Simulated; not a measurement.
# C₂H₇AlSi: a spread of methods and bases, part 2 of 2

Gaussian basis; the settings change from run to run. Earlier steps stand in the parts before.

## 7. PBEsol/aug-pcseg-2

Set apart from the defaults: density fitting with cc-pVTZ-jkfit, relativity set to scalar.

The input, in.yaml:

```yaml
crystal:
  periodic: [false, false, false]
  atoms:
    - {symbol: C, position_ang: [-1.047340, 0.613770, -0.284484]}
    - {symbol: C, position_ang: [0.451382, 0.571916, -0.694336]}
    - {symbol: Si, position_ang: [1.267946, -0.591158, 0.597129]}
    - {symbol: Al, position_ang: [-1.093179, -1.140494, 0.629880]}
    - {symbol: H, position_ang: [-1.725099, 0.861424, -1.105085]}
    - {symbol: H, position_ang: [-1.199745, 1.384937, 0.483142]}
    - {symbol: H, position_ang: [0.557552, 0.090327, -1.672767]}
    - {symbol: H, position_ang: [0.910595, 1.561476, -0.777913]}
    - {symbol: H, position_ang: [2.428682, -1.386324, 0.101547]}
    - {symbol: H, position_ang: [1.741916, 0.185682, 1.782809]}
    - {symbol: H, position_ang: [-2.227511, -2.208455, 0.960877]}
basis:
  gaussian: {orbitals: aug-pcseg-2, fitting: {mean_field: cc-pVTZ-jkfit}}
hamiltonian: {xc: {name: PBEsol}, pseudopotentials: {relativity: scalar}}
output: {forces: true}
```

On the command line:

```console
$ dft run in.yaml --threads 2 --pin off --events-out ev --progress --plain --max-ram 4352MiB
```

What it wrote, cut to the lines that bear on the results:

```text
Functional definition: PBEsol
  name "PBEsol"
  cite "Perdew et al., Phys. Rev. Lett. 100, 136406 (2008) doi:10.1103/PhysRevLett.100.136406"
  cite "Perdew, Burke & Ernzerhof, Phys. Rev. Lett. 77, 3865 (1996) doi:10.1103/PhysRevLett.77.3865"
  parent pbesol
[...]
610 factors; integrals over basis functions are off by at most 8.2e-1 eV
[...]
mean field -16641.32287753 eV, -611.5573358555 hartree, gradient 3.2e-5 eV, S^2 0.000000; 0 other end points of the search recorded, 0 dependent functions left out
[...]
reference -16641.32295486 eV, -611.5573386975 hartree; 23, 23 occupied and 330, 330 virtual orbitals, 610 factors
Total energy: -16641.32295486 eV, -611.5573386975 hartree
Relativity: scalar
Atom 0 at    -1.047340     0.613770    -0.284484 Å, force     0.229298    -0.217508     0.013204 eV/Å
Atom 1 at     0.451382     0.571916    -0.694336 Å, force    -0.173894    -0.136614     0.228836 eV/Å
Atom 2 at     1.267946    -0.591158     0.597129 Å, force    -0.142254    -0.036447    -0.068230 eV/Å
Atom 3 at    -1.093179    -1.140494     0.629880 Å, force     0.074215     0.088875    -0.001817 eV/Å
Atom 4 at    -1.725099     0.861424    -1.105085 Å, force    -0.214437     0.062502    -0.223457 eV/Å
Atom 5 at    -1.199745     1.384937     0.483142 Å, force    -0.056986     0.198316     0.211480 eV/Å
Atom 6 at     0.557552     0.090327    -1.672767 Å, force     0.042023    -0.132363    -0.253437 eV/Å
Atom 7 at     0.910595     1.561476    -0.777913 Å, force     0.143193     0.275519    -0.015527 eV/Å
Atom 8 at     2.428682    -1.386324     0.101547 Å, force     0.153975    -0.090444    -0.050356 eV/Å
Atom 9 at     1.741916     0.185682     1.782809 Å, force     0.050354     0.093846     0.137300 eV/Å
Atom 10 at    -2.227511    -2.208455     0.960877 Å, force    -0.105485    -0.105683     0.022004 eV/Å
Dipole moment:    -0.145739     0.051334    -0.076385 e Å
```

Wall time 5.5 s (2 threads of AMD EPYC 9R14, shared host); peak memory 0.62 GiB.

Largest force 0.318 eV/Å, dipole 0.83 D.

## 8. LC-wPBE/x2c-TZVPPall

Options: multiplicity 3, atoms shaken by 0.15 Å, high accuracy.

The input, in.yaml:

```yaml
crystal:
  periodic: [false, false, false]
  atoms:
    - {symbol: C, position_ang: [-1.354060, 0.457340, -0.318081]}
    - {symbol: C, position_ang: [0.504511, 0.809443, -0.928634]}
    - {symbol: Si, position_ang: [1.233157, -0.556538, 0.455388]}
    - {symbol: Al, position_ang: [-1.011989, -1.385876, 0.371104]}
    - {symbol: H, position_ang: [-1.544063, 0.751958, -1.128744]}
    - {symbol: H, position_ang: [-1.294696, 1.261616, 0.435488]}
    - {symbol: H, position_ang: [0.548423, 0.066707, -1.827225]}
    - {symbol: H, position_ang: [0.879530, 1.643012, -0.937735]}
    - {symbol: H, position_ang: [2.466867, -1.277453, 0.195723]}
    - {symbol: H, position_ang: [1.900485, 0.125424, 1.790828]}
    - {symbol: H, position_ang: [-2.221752, -2.412185, 0.672829]}
basis:
  gaussian: {orbitals: x2c-TZVPPall}
magnetization: {spin_polarized: true, initial_magnetization: 2}
hamiltonian: {xc: {name: LC-wPBE}}
accuracy: high
output: {forces: true}
```

Launched as before.

What it wrote, cut to the lines that bear on the results:

```text
Functional definition: LC-wPBE
  name "LC-wPBE"
  cite "Vydrov & Scuseria, J. Chem. Phys. 125, 234109 (2006) doi:10.1063/1.2409292"
  cite "Heyd & Scuseria, J. Chem. Phys. 120, 7274 (2004) doi:10.1063/1.1668634"
  cite "Ernzerhof & Perdew, J. Chem. Phys. 109, 3313 (1998) doi:10.1063/1.476928"
  cite "Perdew, Burke & Ernzerhof, Phys. Rev. Lett. 77, 3865 (1996) doi:10.1103/PhysRevLett.77.3865"
  parent pbe
[...]
4249 factors; integrals over basis functions are off by at most 3.5e-8 eV
856 factors; integrals over basis functions are off by at most 2.2e-9 eV
[...]
mean field -16678.68902300 eV, -612.9305163740 hartree, gradient 8.4e-8 eV, S^2 2.007341; 2 other end points of the search recorded, 0 dependent functions left out
[...]
reference -16678.68902300 eV, -612.9305163740 hartree; 24, 22 occupied and 220, 222 virtual orbitals, 4249 factors
[...]
Atom 1 at     0.504511     0.809443    -0.928634 Å, force    -4.945886   -15.003396     1.768305 eV/Å
Atom 2 at     1.233157    -0.556538     0.455388 Å, force     1.477597     4.283101     0.282072 eV/Å
Atom 3 at    -1.011989    -1.385876     0.371104 Å, force    -2.352845    -0.144129    -1.113379 eV/Å
Atom 4 at    -1.544063     0.751958    -1.128744 Å, force    -4.440091     3.817182   -11.823377 eV/Å
Atom 5 at    -1.294696     1.261616     0.435488 Å, force    -0.748281    -0.399837    -0.241007 eV/Å
Atom 6 at     0.548423     0.066707    -1.827225 Å, force    -0.031658     2.151373     1.273626 eV/Å
Atom 7 at     0.879530     1.643012    -0.937735 Å, force     3.596856     9.278244    -0.077432 eV/Å
Atom 8 at     2.466867    -1.277453     0.195723 Å, force     0.044729    -1.089504    -0.643589 eV/Å
Atom 9 at     1.900485     0.125424     1.790828 Å, force    -1.253325    -0.451154    -1.157918 eV/Å
Atom 10 at    -2.221752    -2.412185     0.672829 Å, force     0.802802     0.097460     0.367893 eV/Å
Dipole moment:     0.221849     0.180812    -0.054049 e Å
```

It took 33 s on 2 threads of AMD EPYC 9R14, shared host; peak memory 2 GiB.

Largest force 15.896 eV/Å, dipole 1.40 D, ⟨S²⟩ 2.007.

## 9. SPW92/x2c-TZVPPall

Set apart from the defaults: charge +1, multiplicity 2, atoms shaken by 0.03 Å.

The input, in.yaml:

```yaml
crystal:
  periodic: [false, false, false]
  atoms:
    - {symbol: C, position_ang: [-1.046710, 0.625335, -0.265340]}
    - {symbol: C, position_ang: [0.427401, 0.554834, -0.696869]}
    - {symbol: Si, position_ang: [1.309906, -0.562253, 0.649603]}
    - {symbol: Al, position_ang: [-1.040296, -1.183193, 0.641470]}
    - {symbol: H, position_ang: [-1.740664, 0.846255, -1.067977]}
    - {symbol: H, position_ang: [-1.197229, 1.421757, 0.504716]}
    - {symbol: H, position_ang: [0.558061, 0.093429, -1.645449]}
    - {symbol: H, position_ang: [0.858186, 1.557692, -0.714039]}
    - {symbol: H, position_ang: [2.366994, -1.374218, 0.097358]}
    - {symbol: H, position_ang: [1.726771, 0.235469, 1.726563]}
    - {symbol: H, position_ang: [-2.232697, -2.217395, 0.962274]}
basis:
  gaussian: {orbitals: x2c-TZVPPall}
total_charge: 1
magnetization: {spin_polarized: true, initial_magnetization: 1}
hamiltonian: {xc: {name: SPW92}}
output: {forces: true}
```

Launched as before.

What it wrote, cut to the lines that bear on the results:

```text
Functional definition: SPW92
  name "SPW92"
  cite "Dirac, Proc. Camb. Phil. Soc. 26, 376 (1930) doi:10.1017/S0305004100016108"
  cite "Slater, Phys. Rev. 81, 385 (1951) doi:10.1103/PhysRev.81.385"
  cite "Perdew & Wang, Phys. Rev. B 45, 13244 (1992) doi:10.1103/PhysRevB.45.13244"
[...]
1342 factors; their error is unknown
[...]
mean field -16601.71699519 eV, -610.1018465254 hartree, gradient 3.8e-6 eV, S^2 0.752377; 9 other end points of the search recorded, 0 dependent functions left out
[...]
reference -16601.71703963 eV, -610.1018481584 hartree; 23, 22 occupied and 221, 222 virtual orbitals, 1342 factors
Total energy: -16601.71703963 eV, -610.1018481584 hartree
Relativity: scalar
Atom 0 at    -1.046710     0.625335    -0.265340 Å, force     1.613705     0.506899     0.622071 eV/Å
Atom 1 at     0.427401     0.554834    -0.696869 Å, force     0.125972     0.194885     1.826265 eV/Å
Atom 2 at     1.309906    -0.562253     0.649603 Å, force    -0.353134     1.312710    -2.369790 eV/Å
Atom 3 at    -1.040296    -1.183193     0.641470 Å, force    -2.238721    -0.483990     0.306406 eV/Å
Atom 4 at    -1.740664     0.846255    -1.067977 Å, force    -0.685508    -0.513730    -0.438002 eV/Å
Atom 5 at    -1.197229     1.421757     0.504716 Å, force     0.014183    -0.597572     0.109383 eV/Å
Atom 6 at     0.558061     0.093429    -1.645449 Å, force     0.139711    -0.492199    -1.229062 eV/Å
Atom 7 at     0.858186     1.557692    -0.714039 Å, force     0.290328     0.246867    -0.257719 eV/Å
Atom 8 at     2.366994    -1.374218     0.097358 Å, force     0.430591    -1.023197    -0.243662 eV/Å
Atom 9 at     1.726771     0.235469     1.726563 Å, force     0.198488     0.821482     1.726442 eV/Å
Atom 10 at    -2.232697    -2.217395     0.962274 Å, force     0.464385     0.027845    -0.052332 eV/Å
Dipole moment:    -0.076375    -0.114078     0.080280 e Å
```

Wall time 9 s (2 threads of AMD EPYC 9R14, shared host); peak memory 0.76 GiB.

Largest force 2.732 eV/Å, ⟨S²⟩ 0.752.

## 10. revPBE/cc-pVTZ

Set apart from the defaults: a point charge of 1.00 e beside it, D4 dispersion, high accuracy.

The input, in.yaml:

```yaml
crystal:
  periodic: [false, false, false]
  atoms:
    - {symbol: C, position_ang: [-1.047340, 0.613770, -0.284484]}
    - {symbol: C, position_ang: [0.451382, 0.571916, -0.694336]}
    - {symbol: Si, position_ang: [1.267946, -0.591158, 0.597129]}
    - {symbol: Al, position_ang: [-1.093179, -1.140494, 0.629880]}
    - {symbol: H, position_ang: [-1.725099, 0.861424, -1.105085]}
    - {symbol: H, position_ang: [-1.199745, 1.384937, 0.483142]}
    - {symbol: H, position_ang: [0.557552, 0.090327, -1.672767]}
    - {symbol: H, position_ang: [0.910595, 1.561476, -0.777913]}
    - {symbol: H, position_ang: [2.428682, -1.386324, 0.101547]}
    - {symbol: H, position_ang: [1.741916, 0.185682, 1.782809]}
    - {symbol: H, position_ang: [-2.227511, -2.208455, 0.960877]}
basis:
  gaussian: {orbitals: cc-pVTZ, point_charges: [{charge: 1.00, position_ang: [7.344, 0.932, 0.903]}]}
hamiltonian: {xc: {name: revPBE}, dispersion: d4}
accuracy: high
output: {forces: true}
```

The command is unchanged.

What it wrote, cut to the lines that bear on the results:

```text
Functional definition: revPBE
  name "revPBE"
  cite "Zhang & Yang, Phys. Rev. Lett. 80, 890 (1998) doi:10.1103/PhysRevLett.80.890"
  cite "Perdew, Burke & Ernzerhof, Phys. Rev. Lett. 77, 3865 (1996) doi:10.1103/PhysRevLett.77.3865"
[...]
4041 factors; integrals over basis functions are off by at most 4.2e-9 eV
[...]
mean field -16659.32775622 eV, -612.2190029432 hartree, gradient 9.5e-8 eV, S^2 0.000000; 0 other end points of the search recorded, 0 dependent functions left out
[...]
reference -16659.32776176 eV, -612.2190031466 hartree; 23, 23 occupied and 203, 203 virtual orbitals, 4041 factors
Total energy: -16660.02952734 eV, -612.2447925561 hartree
Atom 0 at    -1.047340     0.613770    -0.284484 Å, force    -0.060565     0.041940     0.036560 eV/Å
Atom 1 at     0.451382     0.571916    -0.694336 Å, force     0.135134     0.132592    -0.151987 eV/Å
Atom 2 at     1.267946    -0.591158     0.597129 Å, force    -0.131072    -0.209902     0.113524 eV/Å
Atom 3 at    -1.093179    -1.140494     0.629880 Å, force    -0.281050    -0.218291     0.106617 eV/Å
Atom 4 at    -1.725099     0.861424    -1.105085 Å, force    -0.131889     0.027729    -0.156313 eV/Å
Atom 5 at    -1.199745     1.384937     0.483142 Å, force    -0.037311     0.155094     0.143900 eV/Å
Atom 6 at     0.557552     0.090327    -1.672767 Å, force     0.023042    -0.087092    -0.195953 eV/Å
Atom 7 at     0.910595     1.561476    -0.777913 Å, force     0.094361     0.234640    -0.046209 eV/Å
Atom 8 at     2.428682    -1.386324     0.101547 Å, force     0.314252    -0.107683    -0.085141 eV/Å
Atom 9 at     1.741916     0.185682     1.782809 Å, force     0.159820     0.158487     0.194296 eV/Å
Atom 10 at    -2.227511    -2.208455     0.960877 Å, force    -0.043072    -0.112304     0.039186 eV/Å
Dipole moment:    -0.421264     0.009040    -0.098502 e Å
```

Run time: 16 s. Hardware: 2 threads of AMD EPYC 9R14, shared host; peak memory 1.4 GiB.

Largest force 0.371 eV/Å, dipole 2.08 D.

## 11. All runs side by side

```
               level  charge  multiplicity               geometry  functions  energy (eV)   time
     wB97M-V/cc-pVDZ       1             2                relaxed         99   -16650.242   16 s
    RPBE/def2-mTZVPP       0             1                 shaken        122   -16659.708  1.1 s
     BHLYP/def2-TZVP       0             1                 scaled        178   -16651.472   13 s
 PBE-QIDH/def2-TZVPP      -1             2   shaken, point charge        244   -16646.215   17 s
    B3LYP/def2-TZVPP       1             2                 scaled        244   -16655.188   11 s
  PBEsol/aug-pcseg-2       0             1                relaxed        353   -16641.323  5.5 s
LC-wPBE/x2c-TZVPPall       0             3                 shaken        244   -16678.689   33 s
  SPW92/x2c-TZVPPall       1             2                 shaken        244   -16601.717    9 s
      revPBE/cc-pVTZ       0             1  relaxed, point charge        226   -16660.030   16 s
```

## 12. What came out

The summary covers parts 1 to 2.

```
quantity                       value
    runs                           9
quickest     RPBE/def2-mTZVPP, 1.1 s
 slowest  LC-wPBE/x2c-TZVPPall, 33 s
```

The runs differ in state or geometry as well as level, so their energies can't be set against each other. Run time spans a factor of 30, from RPBE/def2-mTZVPP to LC-wPBE/x2c-TZVPPall. The jobs differ in tasks and options as well as level. At the PBE0-D4/def2-TZVP geometry and in the same state, runs without warnings or point charges leave forces up to 0.32 eV/Å (PBEsol/aug-pcseg-2), against 4.8 eV/Å where the atoms were moved.
